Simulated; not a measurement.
# Ti2AlC (P6_3/mmc): probes of nuclei, edges and cores, part 2 of 2

Aim: for Ti2AlC (P6_3/mmc) in the cell below, make these runs: field gradients and densities at the nuclei; the cell as listed in the source, atoms relaxed.

DFT PBE, scalar-relativistic, plane waves, PAW. The steps go on from the part before.

## Step 3: The cell as listed in the source

The input, input.yaml:

```yaml
crystal:
  lattice:
    - [3.0574483753, 0.0, 0.0]
    - [-1.5287241876, 2.6478279638, 0.0]
    - [0.0, 0.0, 13.68598019]
  atoms:
    - { symbol: Ti, position: [0.3333333333, 0.6666666667, 0.0831969854] }
    - { symbol: Ti, position: [0.6666666667, 0.3333333333, 0.5831969854] }
    - { symbol: Ti, position: [0.6666666667, 0.3333333333, 0.9168030146] }
    - { symbol: Ti, position: [0.3333333333, 0.6666666667, 0.4168030146] }
    - { symbol: Al, position: [0.3333333333, 0.6666666667, 0.75] }
    - { symbol: Al, position: [0.6666666667, 0.3333333333, 0.25] }
    - { symbol: C, position: [0.0, 0.0, 0.0] }
    - { symbol: C, position: [0.0, 0.0, 0.5] }
basis:
  ecutwfc: 420
  ecutrho_ratio: 4
kpoints:
  mp_grid: { grid: [12, 12, 4] }
hamiltonian:
  xc: pbe
scf:
  occupations: { method: gaussian, width: 0.05 }
output:
  forces: true
  stress: true
  eigenvalues: true
  populations: true
  efg:
    contact_densities: true
    quadrupole_moments_barn: { Ti: 0.247, Al: 0.1466 }
relax:
  f_tol: 0.01
  max_steps: 40
```

The run is started by

```
dft run input.yaml --threads 2 --pin off --max-ram 5120MiB --backend cpu --events-out ev --progress --plain --runs-dir out
```

The log of the run:

```text
Warning: output.stress: scf.convergence.dr2_threshold = 1e-7 eV (the SCF's general default) is looser than the 8e-10 eV advised for a printed stress (1e-10 eV for each atom of the cell: 8). What an SCF threshold leaves in a stress goes as its square root, and in the free energy as the threshold itself, and one threshold admits the most on a small cell: of the crystals measured, under no hybrid functional and no lock of the moments, on runs that ended without the residual-converged pass, on stresses that held no estimate of that error, the worst erred by over 100 MPa in a component at 1e-7 eV an atom and by under 5 at 1e-10. Every solve of this run answers to scf.convergence.dr2_threshold, and the tensor of one is reported: a single SCF on the reported geometry and on this run's grids (its basis.xc_grid and basis.ecutrho_ratio typed), with scf.convergence.dr2_threshold at 8e-10 eV or tighter, prints it and tightens no other solve. Else set scf.convergence.dr2_threshold to 8e-10 eV or tighter. The threshold is an SCF's pass mark: one that does not reach it within its budget of iterations ends unconverged, or closes short of it on a stop that the run arms, and scf.convergence.dr2_threshold's page says what that costs each kind of run
Warning: RAYON_NUM_THREADS=2 ignored (pool sized by the plan → 2); use --threads N
Engine: dft, x86_64-unknown-linux-gnu
Pseudopotentials: kind: paw
Pseudopotential: Ti, paw, valence charge 12, recommended cutoff 420 eV (normal), Ti.paw
Pseudopotential: Al, paw, valence charge 3, recommended cutoff 420 eV (normal), Al.paw
Pseudopotential: C, paw, valence charge 4, recommended cutoff 420 eV (normal), C.paw
Functional definition: PBE
  parameter kappa = 0.804
  parameter beta = 0.06672455060314922
  exchange = pbe_x(kappa = kappa, mu = beta*pi^2/3)
  correlation = pbe_c(beta = beta)
Crystal: 8 atoms, lattice volume = 110.796 Å³
Basis set: ecut = 420 eV, 2157 PW (Γ), exchange–correlation on 48×48×192 points (8 copies of the dense FFT grid, shifted against one another)
Bands: 39, of which v1, the nominal top of the filled ones, is band 31 counted from 1 (30 counted from 0)
Symmetry: 24 space group operations
Space group: P63/mmc (ITA 194), of the structure as read, at distance tolerance 4.8e-5 Å
k-points: 57 of 576
Non-local potential: Ti, projectors of the file, l = 0: 3, l = 1: 2, l = 2: 3, l = 3: 1
Non-local potential: Al, projectors of the file, l = 0: 2, l = 1: 2, l = 2: 1
Non-local potential: C, projectors of the file, l = 0: 2, l = 1: 2, l = 2: 1
PAW form: soft (Blöchl's): semilocal exchange-correlation on the pseudo side does not see the compensation charge
PAW one-centre angular grid: Ti, 590 points (default); XC on 64 Gauss nodes
PAW one-centre angular grid: Al, 110 points (default); XC on 64 Gauss nodes
PAW one-centre angular grid: C, 110 points (default); XC on 64 Gauss nodes
Initial density: superposition of atomic densities (neutral atoms: chi_scale 0, normalization atom), corrected by the library's trained network
Initial wavefunctions: pseudopotential atomic-orbital guess
Functional: x = pbe(κ = 0.804, μ = 0.2195149727645171), c = pbe(β = 0.06672455060314922)
SCF iter   1: F=—  HF=-11581.279025 eV  |F-HF|=—  |Δ(HF+E_count)|=         —  Δρ=4.24e-3  dr2=1.99e-2  ethr=1.77e-3  ⟨swp⟩=5.9  Hψ=9104  notcnv=0  defer=5
preconditioner: auto → Kerker (q_TF=auto, 2.477 Å⁻¹)  [metal: Δε(μ)=0.015 eV  Ē_g=5.435 eV  σ=0.050 eV  W_gap=0.17  n_scr=28 (ndim 8)  ℏωp=19.3 eV  f_vac=0.000  D(μ)=2.08/eV (n_scr^D=8)]
SCF iter   2: F=—  HF=-11581.274631 eV  |F-HF|=—  |Δ(HF+E_count)|=   4.39e-3  Δρ=1.71e-3  dr2=3.10e-3  ethr=3.21e-5  ⟨swp⟩=2.0  Hψ=3511  notcnv=0  defer=136
SCF iter   3: F=—  HF=-11581.274075 eV  |F-HF|=—  |Δ(HF+E_count)|=   5.56e-4  Δρ=5.87e-4  dr2=5.00e-4  ethr=5.00e-6  ⟨swp⟩=2.3  Hψ=2666  notcnv=0  defer=136
SCF iter   4: F=—  HF=-11581.273947 eV  |F-HF|=—  |Δ(HF+E_count)|=   1.28e-4  Δρ=1.19e-4  dr2=2.05e-5  ethr=8.07e-7  ⟨swp⟩=2.0  Hψ=2723  notcnv=0  defer=136
iter 5 did not close the SCF: its close was put off for the readings that it lacked (scf_convergence_deferred on its scf_iter line)
SCF iter   5: F=-11581.273942 eV  HF=-11581.273942 eV  |F-HF|=2.25e-7  |Δ(HF+E_count)|=   5.18e-6  Δρ=2.39e-5  dr2=5.91e-7  ethr=3.31e-8  ⟨swp⟩=2.0  Hψ=2816  notcnv=0  defer=136
SCF iter   6: F=-11581.273942 eV  HF=-11581.273942 eV  |F-HF|=5.95e-9  |Δ(HF+E_count)|=   6.34e-8  Δρ=5.64e-6  dr2=2.33e-8  ethr=9.53e-10  ⟨swp⟩=6.9  Hψ=8444  notcnv=0
SCF 1 converged in 6 iterations: F = -11581.273942 eV  dr2 = 2.33e-8
relax step   1: F+E_penalty+E_count = -11581.27394215 eV  Δ(F+E_penalty+E_count) = +0.000e0 eV  max|allowed force component| = 1.090e-1 eV/Å  Δτ_max = 0.0000 Å  (6 SCF iters, dr2 threshold 2.50e-6 eV, accepted)
Initial density: handed on by an earlier stage of this run
Initial wavefunctions: those handed on with the density
iter 1 solved again at ethr=7.08e-6 eV; its pass at ethr=3.10e-3 eV (dr2=4.39e-3 eV) is discarded
SCF iter   1: F=—  HF=-11581.275663 eV  |F-HF|=—  |Δ(HF+E_count)|=         —  Δρ=9.86e-4  dr2=4.09e-3  ethr=7.08e-6  ⟨swp⟩=1.0  Hψ=5814  notcnv=0  defer=66
preconditioner: auto → Kerker (q_TF=auto, 2.477 Å⁻¹)  [metal: Δε(μ)=0.032 eV  Ē_g=5.394 eV  σ=0.050 eV  W_gap=0.32  n_scr=28 (ndim 8)  ℏωp=19.3 eV  f_vac=0.000  D(μ)=2.50/eV (n_scr^D=8)]
SCF iter   2: F=—  HF=-11581.275205 eV  |F-HF|=—  |Δ(HF+E_count)|=   4.58e-4  Δρ=4.78e-4  dr2=1.46e-3  ethr=6.60e-6  ⟨swp⟩=1.1  Hψ=2070  notcnv=0  defer=66
SCF iter   3: F=—  HF=-11581.274980 eV  |F-HF|=—  |Δ(HF+E_count)|=   2.26e-4  Δρ=1.37e-4  dr2=9.96e-5  ethr=2.35e-6  ⟨swp⟩=2.0  Hψ=2462  notcnv=0  defer=66
SCF iter   4: F=—  HF=-11581.274904 eV  |F-HF|=—  |Δ(HF+E_count)|=   7.60e-5  Δρ=5.55e-5  dr2=7.69e-6  ethr=1.61e-7  ⟨swp⟩=2.0  Hψ=2712  notcnv=0  defer=66
iter 5 did not close the SCF: its close was put off for the readings that it lacked (scf_convergence_deferred on its scf_iter line)
SCF iter   5: F=-11581.274902 eV  HF=-11581.274902 eV  |F-HF|=5.28e-8  |Δ(HF+E_count)|=   1.56e-6  Δρ=1.54e-5  dr2=2.10e-7  ethr=1.24e-8  ⟨swp⟩=2.0  Hψ=2767  notcnv=0  defer=66
SCF iter   6: F=-11581.274902 eV  HF=-11581.274902 eV  |F-HF|=1.10e-9  |Δ(HF+E_count)|=   3.09e-9  Δρ=2.66e-6  dr2=6.95e-9  ethr=3.39e-10  ⟨swp⟩=6.3  Hψ=8302  notcnv=0
SCF 2 converged in 6 iterations: F = -11581.274902 eV  dr2 = 6.95e-9
relax step   2: F+E_penalty+E_count = -11581.27490208 eV  Δ(F+E_penalty+E_count) = -9.599e-4 eV  max|allowed force component| = 2.073e-2 eV/Å  Δτ_max = 0.0055 Å  (6 SCF iters, dr2 threshold 7.43e-7 eV, accepted)
SCF iter   1: F=—  HF=-11581.275012 eV  |F-HF|=—  |Δ(HF+E_count)|=         —  Δρ=1.63e-4  dr2=1.08e-4  ethr=1.70e-6  ⟨swp⟩=2.0  Hψ=3545  notcnv=0
preconditioner: auto → Kerker (q_TF=auto, 2.477 Å⁻¹)  [metal: Δε(μ)=0.007 eV  Ē_g=5.400 eV  σ=0.050 eV  W_gap=0.08  n_scr=28 (ndim 8)  ℏωp=19.3 eV  f_vac=0.000  D(μ)=2.29/eV (n_scr^D=8)]
SCF iter   2: F=—  HF=-11581.274998 eV  |F-HF|=—  |Δ(HF+E_count)|=   1.39e-5  Δρ=7.51e-5  dr2=3.60e-5  ethr=1.74e-7  ⟨swp⟩=1.7  Hψ=2754  notcnv=0
SCF iter   3: F=—  HF=-11581.274939 eV  |F-HF|=—  |Δ(HF+E_count)|=   5.86e-5  Δρ=2.58e-5  dr2=3.95e-6  ethr=5.80e-8  ⟨swp⟩=1.8  Hψ=2334  notcnv=0
SCF iter   4: F=—  HF=-11581.274939 eV  |F-HF|=—  |Δ(HF+E_count)|=   7.22e-7  Δρ=9.05e-6  dr2=2.44e-7  ethr=6.37e-9  ⟨swp⟩=2.0  Hψ=2729  notcnv=0
iter 5 did not close the SCF: its close was put off for the readings that it lacked (scf_convergence_deferred on its scf_iter line)
SCF iter   5: F=-11581.274939 eV  HF=-11581.274939 eV  |F-HF|=1.06e-9  |Δ(HF+E_count)|=   5.12e-8  Δρ=2.90e-6  dr2=6.22e-9  ethr=3.93e-10  ⟨swp⟩=2.1  Hψ=2776  notcnv=0
SCF iter   6: F=-11581.274939 eV  HF=-11581.274939 eV  |F-HF|=1.58e-10  |Δ(HF+E_count)|=  1.46e-10  Δρ=4.86e-7  dr2=3.24e-10  ethr=1.00e-11  ⟨swp⟩=4.7  Hψ=6948  notcnv=0
SCF 3 converged in 6 iterations: F = -11581.274939 eV  dr2 = 3.24e-10
relax step   3: F+E_penalty+E_count = -11581.27493857 eV  Δ(F+E_penalty+E_count) = -3.649e-5 eV  max|allowed force component| = 6.561e-5 eV/Å  Δτ_max = 0.0009 Å  (6 SCF iters, accepted)
SCF converged after 6 iterations
Free energy (F): -11581.274939 eV
Harris-Foulkes:  -11581.274939 eV  (|F-HF|=1.58e-10)
Internal energy: -11581.272047 eV  (E = F + TS)
E sigma→0 (E₀):  -11581.273493 eV
Entropy (-TS):   -0.002892 eV (-0.361 meV/atom)
Fermi energy:    11.528578 eV
--- Per-component energies (eV) ---
  E_band       = -631.559581
  E_kinetic    = 1317.482965
  E_local      = -5547.666235  (includes V_loc(G=0)·N_el)
  E_nonlocal   = 100.617599
  E_hartree    = 2434.636902
  E_xc         = -570.123780
  E_vxc        = -671.190985  (∫ρ·V_xc dr)
  E_paw        = -5320.918315  (= ΣΔE_a)
  E_vpaw       = -700.076269  (= ΣTr[D̂ρ^β])
  E_aug_tail   = 0.000552  (compensation charges beyond the density's cutoff)
  E_ewald      = -3995.301736
  E_smearing   = -0.002892  (= −TS)
  E_closure    = -0.000000  (closes the sum)
  Σ components = -11581.274939   (vs F -11581.274939, Δ=0.00e0)
--- Forces (eV/Å), atoms counted from 1 ---
  atom   1  Ti    -0.00000000     0.00000000    -0.00006561
  atom   2  Ti     0.00000000    -0.00000000    -0.00006561
  atom   3  Ti    -0.00000000    -0.00000000     0.00006561
  atom   4  Ti    -0.00000000     0.00000000     0.00006561
  atom   5  Al    -0.00000000     0.00000000     0.00000000
  atom   6  Al     0.00000000    -0.00000000     0.00000000
  atom   7  C      0.00000000    -0.00000000     0.00000000
  atom   8  C     -0.00000000     0.00000000     0.00000000
  max |Σ_I F_I| component: 3.47e-17 eV/Å
--- Stress (GPa, compression-positive) ---
        1.363944       0.000000       0.000000
        0.000000       1.363944       0.000000
        0.000000       0.000000       1.591371
  P = ⅓ Tr σ = 1.4398 GPa (14.398 kbar)
--- PAW observables at the nuclei: V_zz in 10²¹ V/m², potentials from the cell's mean, atoms counted from 1 ---
  atom   1  Ti V_zz =    +2.534105   η = 0.0000   by run symmetry: allowed   C_q = +15.1348 MHz
            electrostatic potential = -2530.240068 V   contact ρ = 56786.196229 e/Å³
  atom   2  Ti V_zz =    +2.534105   η = 0.0000   by run symmetry: allowed   C_q = +15.1348 MHz
            electrostatic potential = -2530.240068 V   contact ρ = 56786.196229 e/Å³
  atom   3  Ti V_zz =    +2.534105   η = 0.0000   by run symmetry: allowed   C_q = +15.1348 MHz
            electrostatic potential = -2530.240068 V   contact ρ = 56786.196229 e/Å³
  atom   4  Ti V_zz =    +2.534105   η = 0.0000   by run symmetry: allowed   C_q = +15.1348 MHz
            electrostatic potential = -2530.240068 V   contact ρ = 56786.196229 e/Å³
  atom   5  Al V_zz =    -4.712838   η = 0.0000   by run symmetry: allowed   C_q = -16.7059 MHz
            electrostatic potential = -1233.115064 V   contact ρ = 10086.942274 e/Å³
  atom   6  Al V_zz =    -4.712838   η = 0.0000   by run symmetry: allowed   C_q = -16.7059 MHz
            electrostatic potential = -1233.115064 V   contact ρ = 10086.942274 e/Å³
  atom   7  C  V_zz =    +0.263422   η = 0.0000   by run symmetry: allowed
            electrostatic potential = -419.648671 V   contact ρ = 869.723694 e/Å³
  atom   8  C  V_zz =    +0.263422   η = 0.0000   by run symmetry: allowed
            electrostatic potential = -419.648671 V   contact ρ = 869.723694 e/Å³
--- Band table (eV; the first three rows and the last of 57) ---
  k-point 0: bands = ["-44.9681", "-44.9680", "-44.8948", "-44.8947", "-21.5109", "-21.5086", "-21.1189", "-21.1164", "-21.0215", "-21.0215", "-21.0215", "-21.0215", "-20.9708", "-20.9708", "-20.9707", "-20.9707", "0.3374", "0.4161", "3.6368", "4.1106", "6.2019", "7.1372", "9.2432", "9.2432", "9.2466", "9.2466", "9.2734", "10.2022", "11.9578", "12.2703", "12.4683", "12.4683", "12.4880", "12.4880", "13.3677", "13.3677", "13.4142", "13.4142", "14.2078"]
  k-point 1: bands = ["-44.9681", "-44.9681", "-44.8947", "-44.8947", "-21.5105", "-21.5089", "-21.1186", "-21.1168", "-21.0215", "-21.0215", "-21.0215", "-21.0215", "-20.9708", "-20.9708", "-20.9707", "-20.9707", "0.3484", "0.4040", "3.6959", "4.0271", "6.3357", "6.9850", "9.2437", "9.2437", "9.2461", "9.2461", "9.4250", "10.0697", "12.0179", "12.2350", "12.4711", "12.4711", "12.4851", "12.4851", "13.3742", "13.3742", "13.4071", "13.4071", "14.2168"]
  k-point 2: bands = ["-44.9681", "-44.9681", "-44.8947", "-44.8947", "-21.5097", "-21.5097", "-21.1177", "-21.1177", "-21.0215", "-21.0215", "-21.0215", "-21.0215", "-20.9708", "-20.9708", "-20.9708", "-20.9708", "0.3757", "0.3757", "3.8500", "3.8500", "6.6523", "6.6523", "9.2449", "9.2449", "9.2449", "9.2449", "9.7558", "9.7558", "12.1381", "12.1381", "12.4781", "12.4781", "12.4781", "12.4781", "13.3904", "13.3904", "13.3904", "13.3904", "14.2380"]
  k-point 56: bands = ["-44.8771", "-44.8771", "-44.8771", "-44.8771", "-21.3615", "-21.3615", "-21.3610", "-21.3610", "-21.3450", "-21.3450", "-21.1816", "-21.1816", "-21.1154", "-21.1154", "-21.1149", "-21.1149", "1.9460", "1.9460", "7.7308", "7.7308", "7.7816", "7.7816", "8.8287", "8.8287", "9.3050", "9.3050", "10.0014", "10.0014", "10.3203", "10.3203", "10.8476", "10.8476", "11.9157", "11.9157", "13.3266", "13.3266", "13.9913", "13.9913", "14.3375"]
--- Relaxed structure (3 steps of the walk, 3 accepted, 0 SCFs on fresh bases) ---
  F+E_penalty+E_count = -11581.27493857 eV   max|allowed force component| = 6.561e-5 eV/Å
  atoms:
    - { symbol: Ti, position: [0.33333333333333337, 0.6666666666666667, 0.08353185432959667] }
    - { symbol: Ti, position: [0.6666666666666665, 0.33333333333333337, 0.5835318543295966] }
    - { symbol: Ti, position: [0.6666666666666665, 0.33333333333333337, 0.9164681456704032] }
    - { symbol: Ti, position: [0.33333333333333337, 0.6666666666666667, 0.4164681456704033] }
    - { symbol: Al, position: [0.33333333333333337, 0.6666666666666667, 0.7499999999999999] }
    - { symbol: Al, position: [0.6666666666666665, 0.33333333333333337, 0.25] }
    - { symbol: C, position: [-3.044275334022945e-36, -8.713192891552013e-36, -9.902489239295621e-22] }
    - { symbol: C, position: [1.795286245300052e-35, -8.713192891323095e-36, 0.5] }
--- Löwdin populations: 8 sites ---
  site symbol       q [e]
     0     Ti     11.2807
     1     Ti     11.2807
     2     Ti     11.2807
     3     Ti     11.2807
     4     Al      3.4662
     5     Al      3.4662
     6      C      4.8002
     7      C      4.8002
  spilling = 0.005559 (of n_electrons = 62.000000)
```

Wall time 12 s (2 threads of Intel Xeon 6975P-C (Granite Rapids), shared host); peak memory 0.63 GiB.

Relaxation path:

| step | energy from step 1 (meV/atom) | largest force component (eV/Å) |
| --- | --- | --- |
| 1 | 0.0 | 0.109 |
| 2 | -0.1 | 0.021 |
| 3 | -0.1 | 0.000 |

Step 1 is the start.

Result: volume 13.850 Å³/atom, pressure 1.44 GPa, a metal on this mesh.

| site | Vzz (10²¹ V/m²) | η | isotope | CQ (MHz) |
| --- | --- | --- | --- | --- |
| Ti1 | 2.534 | 0.00 | 49Ti | 15.13 |
| Ti2 | 2.534 | 0.00 | 49Ti | 15.13 |
| Ti3 | 2.534 | 0.00 | 49Ti | 15.13 |
| Ti4 | 2.534 | 0.00 | 49Ti | 15.13 |
| Al5 | -4.713 | 0.00 | 27Al | -16.71 |
| Al6 | -4.713 | 0.00 | 27Al | -16.71 |
| C7 | 0.263 | 0.00 | - | - |
| C8 | 0.263 | 0.00 | - | - |

## Step 4: Outcome

The summary covers parts 1 to 2.

| quantity | value |
| --- | --- |
| largest field gradient | -4.66 × 10²¹ V/m² at Al5 |
| largest field gradient (listed cell) | -4.71 × 10²¹ V/m² at Al5 |
| pressure at the listed cell | 1.4 GPa |

What this shows: At the listed cell this level shows 1.4 GPa: it wants a larger volume, 13.99 against 13.85 Å³/atom.
